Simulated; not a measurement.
# MnH2O2: what changed settings do, part 3 of 4

Aim: change settings of a sound input for MnH2O2 at random, sound and unsound, see how each run ends, and step back from each failure until it runs.

DFT PBE, scalar-relativistic, plane waves, PAW for the reference; the trials change it, as their inputs show. The steps go on from the part before.

These settings were drawn at random to show what each does; none of the numbers is a converged property of the crystal.

The input of step 2, to which the differences refer:

```yaml
crystal:
  lattice:
    - [3.6067629179, 0.0, 0.0]
    - [-1.803381459, 3.1235483124, 0.0]
    - [0.0, 0.0, 4.467537]
  atoms:
    - { symbol: Mn, position: [0.33333333, 0.66666667, 0.977243], spin: 4.0 }
    - { symbol: H, position: [0.0, 0.0, 0.017037] }
    - { symbol: H, position: [0.66666667, 0.33333333, 0.425462] }
    - { symbol: O, position: [0.0, 0.0, 0.795794] }
    - { symbol: O, position: [0.66666667, 0.33333333, 0.206939] }
basis:
  ecutwfc: 420
kpoints:
  mp_grid: { grid: [6, 6, 4] }
hamiltonian:
  xc: pbe
scf:
  occupations: { method: gaussian, width: 0.1 }
  lower_state_search: "off"
output:
  forces: true
  stress: true
  eigenvalues: true
  populations: true
magnetization:
  spin_polarized: true
```

**7. Trial 4**

Contents of input.yaml:

```yaml
crystal:
  lattice:
    - [3.6067629179, 0.0, 0.0]
    - [-1.803381459, 3.1235483124, 0.0]
    - [0.0, 0.0, 4.467537]
  atoms:
    - { symbol: Mn, position: [0.3333333333, 0.6666666667, 0.977243], spin: 4.5 }
    - { symbol: H, position: [0.0, 0.0, 0.017037] }
    - { symbol: H, position: [0.6666666667, 0.3333333333, 0.425462] }
    - { symbol: O, position: [0.0, 0.0, 0.795794] }
    - { symbol: O, position: [0.6666666667, 0.3333333333, 0.206939] }
total_charge: 0.25
basis:
  ecutwfc: 310
kpoints:
  mp_grid: { grid: [3, 3, 1] }
hamiltonian:
  xc: revpbe
scf:
  occupations: { method: gaussian, width: 0.1 }
  lower_state_search: "off"
output:
  forces: true
  stress: true
  eigenvalues: true
  populations: true
magnetization:
  spin_polarized: true
```

Run with:

```sh
dft run input.yaml --threads 1 --pin off --max-ram 1331MiB --backend cpu --events-out ev --progress --plain --runs-dir out
```

Standard output:

```text
Warning: basis.ecutwfc = 310 eV is below the records' recommended 420 eV, and the density's cutoff is lower with it unless basis.ecutrho_ratio is high enough to keep the records' density cutoff: compare with a run at a higher cutoff
Warning: RAYON_NUM_THREADS=1 ignored (pool sized by the plan → 1); use --threads N
Engine: dft, x86_64-unknown-linux-gnu
Pseudopotentials: kind: paw
Pseudopotential: Mn, paw, valence charge 15, recommended cutoff 420 eV (normal), Mn.paw
Pseudopotential: H, paw, valence charge 1, recommended cutoff 420 eV (normal), H.paw
Pseudopotential: O, paw, valence charge 6, recommended cutoff 420 eV (normal), O.paw
Functional definition: revPBE
  parameter kappa = 1.245
  parameter beta = 0.06672455060314922
  exchange = pbe_x(kappa = kappa, mu = beta*pi^2/3)
  correlation = pbe_c(beta = beta)
Crystal: 5 atoms, lattice volume = 50.331 Å³
Basis set: ecut = 310 eV, 613 PW (Γ), exchange–correlation on 48×48×54 points (8 copies of the dense FFT grid, shifted against one another)
Bands: 22, of which v1, the nominal top of the filled ones, is band 14 counted from 1 (13 counted from 0)
Symmetry: 6 space group operations
Space group: P3m1 (ITA 156), of the structure as read, at distance tolerance 3.7e-5 Å
Magnetic group: BNS 156.49 (UNI 1279), of the structure as read, at distance tolerance 3.7e-5 Å
k-points: 3 of 9 (time reversal used)
Non-local potential: Mn, projectors of the file, l = 0: 3, l = 1: 2, l = 2: 3, l = 3: 1
Non-local potential: H, projectors of the file, l = 0: 2, l = 1: 1
Non-local potential: O, projectors of the file, l = 0: 2, l = 1: 2, l = 2: 1
PAW form: soft (Blöchl's): semilocal exchange-correlation on the pseudo side does not see the compensation charge
PAW frozen core: Mn, regenerated for the run's functional, and the local potential with it (the file was generated under x = pbe(κ = 0.804, μ = 0.2195149727645171), c = pbe(β = 0.06672455060314922))
PAW frozen core: O, regenerated for the run's functional, and the local potential with it (the file was generated under x = pbe(κ = 0.804, μ = 0.2195149727645171), c = pbe(β = 0.06672455060314922))
PAW one-centre angular grid: Mn, 590 points (default); XC on 64 Gauss nodes
PAW one-centre angular grid: H, 110 points (default); XC on 64 Gauss nodes
PAW one-centre angular grid: O, 110 points (default); XC on 64 Gauss nodes
Initial density: superposition of atomic densities (chi_scale 0.1, normalization cell, long waves kept (reshape's long-wave potential 0.07 eV rms))
Starting moments: Σ|m| = 4.5 μB on 1 of 5 sites
Initial wavefunctions: pseudopotential atomic-orbital guess
Functional: x = revpbe(κ = 1.245, μ = 0.2195149727645171), c = pbe(β = 0.06672455060314922)
SCF iter   1: F=—  HF=-5086.320924 eV  |F-HF|=—  |Δ(HF+E_count)|=         —  Δρ=5.09e-1 (↑1.80e-1 ↓5.09e-1)  dr2=2.36e2  dr2_m=1.61e1  M=0.616 μB ∫|m|=0.778 μB  β_m=0.30  ethr=3.10e-3  ⟨swp⟩=4.8  Hψ=539  notcnv=0
preconditioner: auto → Kerker (q_TF=auto, 2.485 Å⁻¹)  [metal: Δε(μ)=0.057 eV  Ē_g=13.539 eV  σ=0.100 eV  W_gap=0.31  n_scr=20 (ndim 8)  ℏωp=23.8 eV  f_vac=0.017  D(μ)=4.33/eV (n_scr^D=52)]
spin=Collinear: Kerker preconditioning applied to the charge; magnetization (m = ρ↑ − ρ↓) channel mixes plain (no charge-response kernel on spin).
SCF iter   2: F=—  HF=-5077.345566 eV  |F-HF|=—  |Δ(HF+E_count)|=    8.98e0  Δρ=1.25e-1 (↑1.25e-1 ↓1.14e-1)  dr2=2.19e1  dr2_m=9.99e-2  M=4.750 μB ∫|m|=4.750 μB  β_m=0.30  ethr=3.10e-3  ⟨swp⟩=4.0  Hψ=403  notcnv=0  defer=14
preconditioner: auto → Resta (q_TF=auto, 2.485 Å⁻¹)  ε∞=4.4  [insulator: Δε(μ)=0.142 eV  Ē_g=11.621 eV  σ=0.100 eV  W_gap=0.67  n_scr=20 (ndim 8)  ℏωp=21.4 eV  f_vac=0.002  D(μ)=3.78/eV (n_scr^D=40)  ε∞_Penn≈4.4]
spin=Collinear: Resta preconditioning applied to the charge; magnetization (m = ρ↑ − ρ↓) channel mixes plain (no charge-response kernel on spin).
SCF iter   3: F=—  HF=-5073.123581 eV  |F-HF|=—  |Δ(HF+E_count)|=    4.22e0  Δρ=7.11e-2 (↑5.62e-2 ↓7.11e-2)  dr2=6.50e0  dr2_m=1.40e-1  M=4.750 μB ∫|m|=4.750 μB  β_m=0.30  ethr=3.10e-3  ⟨swp⟩=3.2  Hψ=319  notcnv=0  defer=9
Mixer restart at iter 3: flushing history
spin-set hold released at iteration 3 (the charge has settled, or the pull on large starting moments outlasts its swing): the magnetisation degrees of freedom join the quasi-Newton model from the next iteration; the mixer history was flushed
SCF iter   4: F=—  HF=-5071.795188 eV  |F-HF|=—  |Δ(HF+E_count)|=    1.33e0  Δρ=3.62e-2 (↑2.43e-2 ↓3.62e-2)  dr2=1.04e0  dr2_m=1.88e-1  M=4.750 μB ∫|m|=4.750 μB  β_m=0.39  ethr=3.10e-3  ⟨swp⟩=2.3  Hψ=300  notcnv=0  defer=13
SCF iter   5: F=—  HF=-5071.762809 eV  |F-HF|=—  |Δ(HF+E_count)|=   3.24e-2  Δρ=1.67e-2 (↑1.65e-2 ↓1.67e-2)  dr2=2.47e-1  dr2_m=6.76e-2  M=4.750 μB ∫|m|=4.751 μB  β_m=0.67  ethr=3.10e-3  ⟨swp⟩=2.2  Hψ=232  notcnv=0  defer=13
SCF iter   6: F=—  HF=-5071.823373 eV  |F-HF|=—  |Δ(HF+E_count)|=   6.06e-2  Δρ=6.55e-3 (↑6.55e-3 ↓5.16e-3)  dr2=6.72e-2  dr2_m=4.84e-4  M=4.750 μB ∫|m|=4.753 μB  β_m=0.63  ethr=8.59e-4  ⟨swp⟩=2.8  Hψ=229  notcnv=0  defer=13
SCF iter   7: F=—  HF=-5071.817913 eV  |F-HF|=—  |Δ(HF+E_count)|=   5.46e-3  Δρ=2.30e-3 (↑2.30e-3 ↓1.71e-3)  dr2=8.00e-3  dr2_m=2.15e-4  M=4.750 μB ∫|m|=4.753 μB  β_m=0.77  ethr=2.34e-4  ⟨swp⟩=2.2  Hψ=206  notcnv=0  defer=13
SCF iter   8: F=—  HF=-5071.825346 eV  |F-HF|=—  |Δ(HF+E_count)|=   7.43e-3  Δρ=1.68e-3 (↑1.66e-3 ↓1.68e-3)  dr2=5.08e-3  dr2_m=3.21e-5  M=4.750 μB ∫|m|=4.753 μB  β_m=0.76  ethr=2.78e-5  ⟨swp⟩=2.3  Hψ=232  notcnv=0  defer=13
SCF iter   9: F=—  HF=-5071.825211 eV  |F-HF|=—  |Δ(HF+E_count)|=   1.35e-4  Δρ=6.05e-4 (↑4.96e-4 ↓6.05e-4)  dr2=6.36e-4  dr2_m=5.48e-6  M=4.750 μB ∫|m|=4.753 μB  β_m=0.88  ethr=1.77e-5  ⟨swp⟩=1.7  Hψ=137  notcnv=0  defer=13
SCF iter  10: F=—  HF=-5071.825434 eV  |F-HF|=—  |Δ(HF+E_count)|=   2.23e-4  Δρ=1.34e-4 (↑1.34e-4 ↓1.07e-4)  dr2=2.18e-5  dr2_m=3.68e-7  M=4.750 μB ∫|m|=4.753 μB  β_m=0.78  ethr=2.21e-6  ⟨swp⟩=2.0  Hψ=166  notcnv=0  defer=13
SCF iter  11: F=—  HF=-5071.825387 eV  |F-HF|=—  |Δ(HF+E_count)|=   4.66e-5  Δρ=4.55e-5 (↑4.55e-5 ↓2.68e-5)  dr2=1.69e-6  dr2_m=1.86e-7  M=4.750 μB ∫|m|=4.753 μB  β_m=0.89  ethr=7.57e-8  ⟨swp⟩=2.0  Hψ=197  notcnv=0  defer=13
SCF iter  12: F=—  HF=-5071.825392 eV  |F-HF|=—  |Δ(HF+E_count)|=   4.70e-6  Δρ=1.15e-5 (↑1.15e-5 ↓8.79e-6)  dr2=2.48e-7  dr2_m=3.12e-9  M=4.750 μB ∫|m|=4.753 μB  β_m=0.94  ethr=5.87e-9  ⟨swp⟩=2.7  Hψ=223  notcnv=0  defer=13
SCF iter  13: F=-5071.825393 eV  HF=-5071.825392 eV  |F-HF|=4.22e-8  |Δ(HF+E_count)|=   5.29e-7  Δρ=2.38e-6 (↑2.38e-6 ↓2.18e-6)  dr2=1.58e-8  dr2_m=1.40e-10  M=4.750 μB ∫|m|=4.753 μB  ethr=3.48e-10  ⟨swp⟩=9.7  Hψ=685  notcnv=0
SCF 1 converged in 13 iterations: F = -5071.825393 eV  dr2 = 1.58e-8
SCF converged after 13 iterations
Magnetization: 4.7500 μB (16.7500 up, 12.0000 down)
Absolute magnetization: 4.7533 μB (∫|ρ↑−ρ↓|, with the PAW one-centre terms)
Spin contamination: 0.0331 ħ² per cell (⟨S²⟩ above its minimum at these occupations)
Per-site moments (μB) at R_I (Å): [(3.985589912338378, 0.8621005646753154), (0.001139184704765647, 0.40771965650253755), (0.002824679780767333, 0.40270707998853755), (0.028188748905209872, 0.40771965650253755), (0.023879799471714553, 0.40270707998853755)]
Free energy (F): -5071.825393 eV
Harris-Foulkes:  -5071.825392 eV  (|F-HF|=4.22e-8)
Internal energy: -5071.808318 eV  (E = F + TS)
E sigma→0 (E₀):  -5071.816855 eV
Entropy (-TS):   -0.017075 eV (-3.415 meV/atom)
Fermi energy:    5.260512 eV
--- Per-component energies (eV) ---
  E_band       = -436.422921
  E_kinetic    = 675.951350
  E_local      = -3628.380012  (includes V_loc(G=0)·N_el)
  E_nonlocal   = 346.682029
  E_hartree    = 1450.523921
  E_xc         = -275.017587
  E_vxc        = -350.233188  (∫ρ·V_xc dr)
  E_paw        = -1629.087267  (= ΣΔE_a)
  E_vpaw       = -381.501555  (= ΣTr[D̂ρ^β])
  E_aug_tail   = 0.011492  (compensation charges beyond the density's cutoff)
  E_ewald      = -2012.425763
  E_core_change = -0.066479  (= ΣΔE_core)
  E_smearing   = -0.017075  (= −TS)
  E_closure    = -0.000000  (closes the sum)
  E_deformation_potential = 2.973231  (in the stress; not in F)
  Σ components = -5071.825393   (vs F -5071.825393, Δ=0.00e0)
--- Forces (eV/Å), atoms counted from 1 ---
  atom   1  Mn     0.00000000    -0.00000000     0.00667392
  atom   2  H      0.00000000    -0.00000000     0.05308630
  atom   3  H     -0.00000000     0.00000000    -0.22499669
  atom   4  O      0.00000000    -0.00000000     0.39776329
  atom   5  O      0.00000000     0.00000000    -0.23247701
  max |Σ_I F_I| component: 4.98e-5 eV/Å
--- Stress (GPa, compression-positive) ---
       -1.986035      -0.000000      -0.000000
       -0.000000      -1.986035      -0.000000
       -0.000000      -0.000000       2.673981
  P = ⅓ Tr σ = -0.4327 GPa (-4.327 kbar)
--- Band table (eV; the first three rows and the last of 6) ---
  k-point 0 ↑: bands = ["-76.4227", "-45.1405", "-45.0744", "-45.0744", "-14.9992", "-13.5997", "-2.3641", "-0.0279", "0.2375", "0.2375", "2.6958", "2.6958", "3.0210", "3.0210", "3.0400", "5.2889", "5.2889", "6.7205", "10.8057", "15.4181", "16.6113", "16.6113"]
  k-point 1 ↑: bands = ["-76.4223", "-45.1405", "-45.0835", "-45.0768", "-14.7032", "-13.7451", "-1.9059", "-0.9810", "0.7650", "0.7884", "1.6432", "1.8660", "2.8479", "3.0847", "3.1170", "4.1204", "5.1891", "9.4926", "12.4491", "12.6484", "15.4861", "16.3307"]
  k-point 2 ↑: bands = ["-76.4220", "-45.1402", "-45.0823", "-45.0808", "-14.5466", "-13.8149", "-1.4664", "-1.2495", "0.1662", "0.7732", "1.3848", "2.4413", "2.8795", "3.0016", "3.2092", "4.1194", "4.2247", "11.6874", "12.1738", "12.3474", "15.2454", "16.5695"]
  k-point 2 ↓: bands = ["-71.5556", "-40.3089", "-40.3052", "-40.3026", "-14.4327", "-13.7319", "-1.2029", "-1.0593", "0.5828", "1.4513", "2.0083", "2.8852", "7.0719", "7.1717", "7.5155", "7.9020", "7.9798", "12.5449", "12.7362", "13.1772", "16.6580", "17.9778"]
--- Löwdin populations: 5 sites ---
  site symbol       q [e]    m [muB]
     0     Mn     13.6116     4.5656
     1      H      0.6869     0.0031
     2      H      0.6083     0.0041
     3      O      6.8163     0.0854
     4      O      6.8531     0.0692
  spilling = 0.006042 (of n_electrons = 28.750000)
```

Run time: 3.3 s. Hardware: 1 thread of an x86-64 CPU, shared host; peak memory 0.3 GiB.

The run converges in 13 SCF iterations on 3 irreducible k-points: pressure -0.43 GPa (with the neutralising background of the charged cell), largest force 0.398 eV/Å, no gap on the mesh, cell moment 4.75 μB. It warns that the cutoff lies under the recommended one. Forces of this functional on these PAW sets can be off by 10 %.

(Continued in part 4 of 4.)
